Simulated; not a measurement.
# GePt3: how settings move the results

The task, for GePt3: test the k-point mesh on the displaced cell.

Computed with an electronic-structure code (DFT PBE, scalar-relativistic, plane waves, PAW, unless a step's input says otherwise).

1 further run of the same task is left out (it didn't finish). Runs told in other sessions of the task aren't counted.

## Step 1: The system as given

The structure is monoclinic, space group C2/m (No. 12). Conventional cell: a = 7.830 Å, b = 7.825 Å, c = 5.588 Å, α = 90.00°, β = 134.36°, γ = 90.00°. Around Ge (site symmetry m) lie 8 Pt at 2.49 to 2.78 Å. Around Pt (site symmetry 2) lie 4 Ge at 2.76 to 2.78 Å and 8 Pt at 2.83 to 2.84 Å. Around Pt (site symmetry m) lie 2 Ge at 2.49 to 2.50 Å and 8 Pt at 2.83 to 2.84 Å. Pt (site symmetry 2) has 2 Ge at 2.50 Å and 8 Pt at 2.83 to 2.84 Å in its first shell of neighbours.

Cell or atoms stand a little off a more symmetric structure (I4/mcm at a tolerance of 0.3 Å), so results at this geometry aren't those of that ideal crystal.

Coordinates:

```
Ge Pt
1.0
     3.91510   -3.91238    0.00000
     3.91510    3.91238    0.00000
    -3.90709    0.00000    3.99541
Ge Pt
2 6
Direct
  0.25129 0.25129 0.50012
  0.74871 0.74871 0.49988
  0.25080 0.74920 0.50000
  0.74920 0.25080 0.50000
  0.69280 0.69280 0.00227
  0.30720 0.30720 0.99773
  0.80842 0.19158 0.00000
  0.19158 0.80842 0.00000
```

The structure comes from the Materials Project (structure only); it is used as listed.

## Step 2: The base run, which the others are set against

input.yaml

```yaml
crystal:
  lattice:
    - [3.9151027335, -3.9123824958, 0.0]
    - [3.9151027335, 3.9123824958, 0.0]
    - [-3.9070935494, 0.0, 3.9954103287]
  atoms:
    - { symbol: Ge, position: [0.25128952, 0.25128952, 0.50011858] }
    - { symbol: Ge, position: [0.74871048, 0.74871048, 0.49988142] }
    - { symbol: Pt, position: [0.25079966, 0.74920034, 0.5] }
    - { symbol: Pt, position: [0.74920034, 0.25079966, 0.5] }
    - { symbol: Pt, position: [0.69280135, 0.69280135, 0.0022675] }
    - { symbol: Pt, position: [0.30719865, 0.30719865, 0.9977325] }
    - { symbol: Pt, position: [0.8084247, 0.1915753, 0.0] }
    - { symbol: Pt, position: [0.1915753, 0.8084247, 0.0] }
basis:
  ecutwfc: 420
kpoints:
  mp_grid: { grid: [8, 8, 10] }
hamiltonian:
  xc: pbe
scf:
  occupations: { method: gaussian, width: 0.1 }
output:
  forces: true
  stress: true
  eigenvalues: true
  populations: true
  write_density: true
  write_potential: true
  elf: true
  volumetric_format: npy
```

It was run beforehand and gave: -10466.3128 eV/atom at zero smearing, pressure 5.23 GPa, largest force 0.174 eV/Å, no gap on the mesh, in 7 SCF cycles and 2 min.

The runs on the displaced cell use a copy made earlier, with the atoms moved and the axes strained (about 1 %) at random, so that forces and shear stress do not vanish.

## Step 3: K-point mesh on the displaced cell set to 1×1×1

input.yaml

```yaml
crystal:
  lattice:
    - [3.8763002831, -3.8379435128, 0.0027439505]
    - [3.9604652182, 3.9221669669, -0.0801324281]
    - [-3.9498548016, -0.0843431611, 4.0076768195]
  atoms:
    - { symbol: Ge, position: [0.2494114673, 0.2186164153, 0.4997117506] }
    - { symbol: Ge, position: [0.775469481, 0.7369941578, 0.5322471675] }
    - { symbol: Pt, position: [0.2208300745, 0.7646635183, 0.4978330147] }
    - { symbol: Pt, position: [0.7522160353, 0.2881357969, 0.5029177116] }
    - { symbol: Pt, position: [0.6639293716, 0.686568438, -0.0010977748] }
    - { symbol: Pt, position: [0.2917869662, 0.3003557689, 0.9780449842] }
    - { symbol: Pt, position: [0.8584562514, 0.2018396538, 0.0248756971] }
    - { symbol: Pt, position: [0.169373306, 0.8182179682, -0.0164070133] }
basis:
  ecutwfc: 420
kpoints:
  mp_grid: { grid: [1, 1, 1] }
hamiltonian:
  xc: pbe
scf:
  occupations: { method: gaussian, width: 0.1 }
output:
  forces: true
  stress: true
  eigenvalues: true
```

On the command line:

```
$ dft run input.yaml --threads 2 --pin off --max-ram 5120MiB --backend cpu --events-out ev --progress --plain --runs-dir out
```

Standard output (excerpt; [...] marks lines left out):

```text
Warning: RAYON_NUM_THREADS=2 ignored (pool sized by the plan → 2); use --threads N
[...]
Pseudopotentials: kind: paw
Pseudopotential: Ge, paw, valence charge 14, recommended cutoff 420 eV (normal), Ge.paw
Pseudopotential: Pt, paw, valence charge 18, recommended cutoff 420 eV (normal), Pt.paw
Functional definition: PBE
[...]
Crystal: 8 atoms, lattice volume = 120.648 Å³
Basis set: ecut = 420 eV, 2343 PW (Γ), exchange–correlation on 80×80×80 points (8 copies of the dense FFT grid, shifted against one another)
Bands: 82, of which v1, the nominal top of the filled ones, is band 68 counted from 1 (67 counted from 0)
Symmetry: 1 space group operations
Space group: P1 (ITA 1), of the structure as read, at distance tolerance 4.9e-5 Å
k-points: 1
[...]
SCF iter   1: F=—  HF=-83720.488913 eV  |F-HF|=—  |Δ(HF+E_count)|=         —  Δρ=5.40e-2  dr2=4.04e0  ethr=1.77e-3  ⟨swp⟩=5.0  Hψ=277  notcnv=0  defer=3
[...]
SCF iter  11: F=-83719.533098 eV  HF=-83719.533098 eV  |F-HF|=5.92e-9  |Δ(HF+E_count)|=   1.48e-8  Δρ=3.03e-6  dr2=1.14e-8  ethr=7.35e-11  ⟨swp⟩=9.0  Hψ=323  notcnv=0
[...]
SCF converged after 11 iterations
Free energy (F): -83719.533098 eV
[...]
E sigma→0 (E₀):  -83719.481464 eV
Entropy (-TS):   -0.103267 eV (-12.908 meV/atom)
Fermi energy:    21.093204 eV
[...]
--- Forces (eV/Å), atoms counted from 1 ---
  atom   1  Ge     0.92290943     0.30437805     0.63458836
  atom   2  Ge     0.22091397     3.46550956    -5.10712890
  atom   3  Pt     0.38535309    -1.33832545    -0.67485745
  atom   4  Pt    -1.73142777    -0.91107255    -0.31951469
  atom   5  Pt    -4.25852028    -0.86653157     0.40500736
  atom   6  Pt     7.76659872    -1.55553396     1.17251987
  atom   7  Pt    -2.02827820    -1.58173354    -0.10437230
  atom   8  Pt    -1.27754539     2.48332463     3.99375183
[...]
--- Stress (GPa, compression-positive) ---
        7.566870       2.608981       0.064150
        2.608983      10.740566      -1.929920
        0.064151      -1.929920      43.494408
  P = ⅓ Tr σ = 20.6006 GPa (206.006 kbar)
--- Band table (eV) ---
[...]
```

It took 3 s on 2 threads of Intel Xeon at 2.50GHz (Skylake/Cascade Lake), shared host; peak memory 0.36 GiB.

Read-out: -10464.9352 eV/atom at zero smearing, pressure 20.60 GPa, largest force 8.007 eV/Å and a gap of 0.09 eV on the mesh.

## Step 4: K-point mesh on the displaced cell set to 2×2×2

Changes to input.yaml since step 3:

```diff
@@ -17,3 +17,3 @@
 kpoints:
-  mp_grid: { grid: [1, 1, 1] }
+  mp_grid: { grid: [2, 2, 2] }
 hamiltonian:
```

On the command line:

```
$ dft run input.yaml --threads 2 --pin off --max-ram 5120MiB --backend cpu --events-out ev --progress --plain --runs-dir out
```

Standard output (excerpt; [...] marks lines left out):

```text
Warning: RAYON_NUM_THREADS=2 ignored (pool sized by the plan → 2); use --threads N
[...]
[... 4 set-up lines as earlier in the session ...]
[...]
Crystal: 8 atoms, lattice volume = 120.648 Å³
Basis set: ecut = 420 eV, 2343 PW (Γ), exchange–correlation on 80×80×80 points (8 copies of the dense FFT grid, shifted against one another)
Bands: 82, of which v1, the nominal top of the filled ones, is band 68 counted from 1 (67 counted from 0)
[... 2 set-up lines as earlier in the session ...]
k-points: 8
[...]
SCF iter   1: F=—  HF=-83728.549484 eV  |F-HF|=—  |Δ(HF+E_count)|=         —  Δρ=1.32e-2  dr2=1.85e-1  ethr=1.77e-3  ⟨swp⟩=5.1  Hψ=2240  notcnv=0  defer=10
[...]
SCF converged after 7 iterations
Free energy (F): -83728.516955 eV
[...]
E sigma→0 (E₀):  -83728.502222 eV
Entropy (-TS):   -0.029466 eV (-3.683 meV/atom)
Fermi energy:    21.409059 eV
[...]
--- Forces (eV/Å), atoms counted from 1 ---
  atom   1  Ge     0.70766962     0.40781926     0.55621027
  atom   2  Ge     0.14765627     3.13308322    -4.43883630
  atom   3  Pt     0.96631710    -1.41794997    -0.31401601
  atom   4  Pt    -1.70495160    -0.85773497    -0.77995735
  atom   5  Pt     0.60308199     0.16523825     0.22924528
  atom   6  Pt     0.65983342     0.26656616     1.90105071
  atom   7  Pt    -1.46448485     2.87007472    -0.84212883
  atom   8  Pt     0.08488578    -4.56707533     3.68841482
[...]
--- Stress (GPa, compression-positive) ---
       15.293580       0.285162       1.134984
        0.285163      19.292663       0.591920
        1.134984       0.591920      26.849570
  P = ⅓ Tr σ = 20.4786 GPa (204.786 kbar)
--- Band table (eV; the first three rows and the last of 8) ---
[...]
```

It took 5.9 s on 2 threads of Intel Xeon at 2.50GHz (Skylake/Cascade Lake), shared host; peak memory 0.47 GiB.

This run gives -10466.0628 eV/atom at zero smearing, pressure 20.48 GPa, largest force 5.871 eV/Å and no gap on the mesh.

## Step 5: K-point mesh on the displaced cell set to 4×4×4

Changes to input.yaml since step 4:

```diff
@@ -17,3 +17,3 @@
 kpoints:
-  mp_grid: { grid: [2, 2, 2] }
+  mp_grid: { grid: [4, 4, 4] }
 hamiltonian:
```

On the command line:

```
$ dft run input.yaml --threads 2 --pin off --max-ram 5120MiB --backend cpu --events-out ev --progress --plain --runs-dir out
```

Standard output (excerpt; [...] marks lines left out):

```text
Warning: RAYON_NUM_THREADS=2 ignored (pool sized by the plan → 2); use --threads N
[...]
[... 4 set-up lines as earlier in the session ...]
[...]
Crystal: 8 atoms, lattice volume = 120.648 Å³
Basis set: ecut = 420 eV, 2343 PW (Γ), exchange–correlation on 80×80×80 points (8 copies of the dense FFT grid, shifted against one another)
Bands: 82, of which v1, the nominal top of the filled ones, is band 68 counted from 1 (67 counted from 0)
[... 2 set-up lines as earlier in the session ...]
k-points: 36 of 64 (time reversal used)
[...]
SCF converged after 7 iterations
Free energy (F): -83728.867977 eV
[...]
E sigma→0 (E₀):  -83728.862946 eV
Entropy (-TS):   -0.010062 eV (-1.258 meV/atom)
Fermi energy:    21.387615 eV
[...]
--- Forces (eV/Å), atoms counted from 1 ---
  atom   1  Ge     0.65376702     0.29104087     0.56573427
  atom   2  Ge     0.05684487     3.09269150    -4.40994746
  atom   3  Pt     1.03885293    -1.59039622    -0.32055651
  atom   4  Pt    -1.72938094    -0.98058463    -0.89074852
  atom   5  Pt     0.11191526     0.26839078     0.20908984
  atom   6  Pt     1.14889337     0.55751568     1.87384571
  atom   7  Pt    -1.48959122     2.52344530    -0.80779315
  atom   8  Pt     0.20870391    -4.16211820     3.78040045
[...]
--- Stress (GPa, compression-positive) ---
       14.439315       0.381456       1.432466
        0.381456      19.157494      -0.091679
        1.432466      -0.091680      23.404864
  P = ⅓ Tr σ = 19.0006 GPa (190.006 kbar)
--- Band table (eV; the first three rows and the last of 36) ---
[...]
```

It took 30 s on 2 threads of Intel Xeon at 2.50GHz (Skylake/Cascade Lake), shared host; peak memory 0.58 GiB.

This run gives -10466.1079 eV/atom at zero smearing, pressure 19.00 GPa, largest force 5.627 eV/Å and no gap on the mesh.

## Step 6: K-point mesh on the displaced cell set to 4×4×6

Changes to input.yaml since step 5:

```diff
@@ -17,3 +17,3 @@
 kpoints:
-  mp_grid: { grid: [4, 4, 4] }
+  mp_grid: { grid: [4, 4, 6] }
 hamiltonian:
```

On the command line:

```
$ dft run input.yaml --threads 2 --pin off --max-ram 5120MiB --backend cpu --events-out ev --progress --plain --runs-dir out
```

Standard output (excerpt; [...] marks lines left out):

```text
Warning: RAYON_NUM_THREADS=2 ignored (pool sized by the plan → 2); use --threads N
[...]
[... 4 set-up lines as earlier in the session ...]
[...]
Crystal: 8 atoms, lattice volume = 120.648 Å³
Basis set: ecut = 420 eV, 2343 PW (Γ), exchange–correlation on 80×80×80 points (8 copies of the dense FFT grid, shifted against one another)
Bands: 82, of which v1, the nominal top of the filled ones, is band 68 counted from 1 (67 counted from 0)
[... 2 set-up lines as earlier in the session ...]
k-points: 52 of 96 (time reversal used)
[...]
SCF converged after 7 iterations
Free energy (F): -83728.858457 eV
[...]
E sigma→0 (E₀):  -83728.851997 eV
Entropy (-TS):   -0.012921 eV (-1.615 meV/atom)
Fermi energy:    21.397436 eV
[...]
--- Forces (eV/Å), atoms counted from 1 ---
  atom   1  Ge     0.64570289     0.29182041     0.56313341
  atom   2  Ge     0.05944801     3.07621913    -4.40390342
  atom   3  Pt     1.02862060    -1.60606464    -0.31853262
  atom   4  Pt    -1.73791234    -0.98548051    -0.88857914
  atom   5  Pt     0.11660102     0.26941853     0.20581812
  atom   6  Pt     1.16923542     0.54748259     1.86545730
  atom   7  Pt    -1.49713775     2.54841757    -0.82360008
  atom   8  Pt     0.21544296    -4.14183477     3.80023425
[...]
--- Stress (GPa, compression-positive) ---
       14.462129       0.353109       1.311787
        0.353109      19.118688      -0.117998
        1.311787      -0.117999      23.640008
  P = ⅓ Tr σ = 19.0736 GPa (190.736 kbar)
--- Band table (eV; the first three rows and the last of 52) ---
[...]
```

It took 42 s on 2 threads of Intel Xeon at 2.50GHz (Skylake/Cascade Lake), shared host; peak memory 0.67 GiB.

This run gives -10466.1065 eV/atom at zero smearing, pressure 19.07 GPa, largest force 5.625 eV/Å and no gap on the mesh.

## Step 7: What the k-point mesh on the displaced cell changes

Energies are per atom, extrapolated to zero smearing, and count from the run at 6×6×8. Pressure is positive in compression.

```
 mesh  ΔE (meV/atom)  pressure (GPa)  largest change of a force component (eV/Å)  gap on the mesh (eV)  irreducible points  SCF cycles  CPU time
1×1×1           1175           20.60                                       6.604                 0.094                   1          11     4.7 s
2×2×2           47.2           20.48                                       0.521                  none                   8           7      10 s
4×4×4           2.07           19.00                                       0.041                  none                  36           7      58 s
4×4×6           3.44           19.07                                       0.033                  none                  52           7      81 s
6×6×8           0.00           19.04                                       0.000                  none                 148           7   3.8 min
```

CPU times come from a shared host, so they are rough.

## Step 8: Results

| quantity | value |
| --- | --- |
| k-point mesh on the displaced cell: within 10 and 1 meV/atom of 6×6×8 from | 4×4×4; none of the others |

The last step in the k-point mesh on the displaced cell still changes the energy by 3.44 meV/atom: the series is not settled to 1 meV/atom. The gaps on the coarsest meshes are artefacts of sampling: the crystal is a metal on the dense ones. Forces come within 0.01 eV/Å only at the reference itself. These runs have no spin-orbit coupling; with Pt it would split and shift bands.
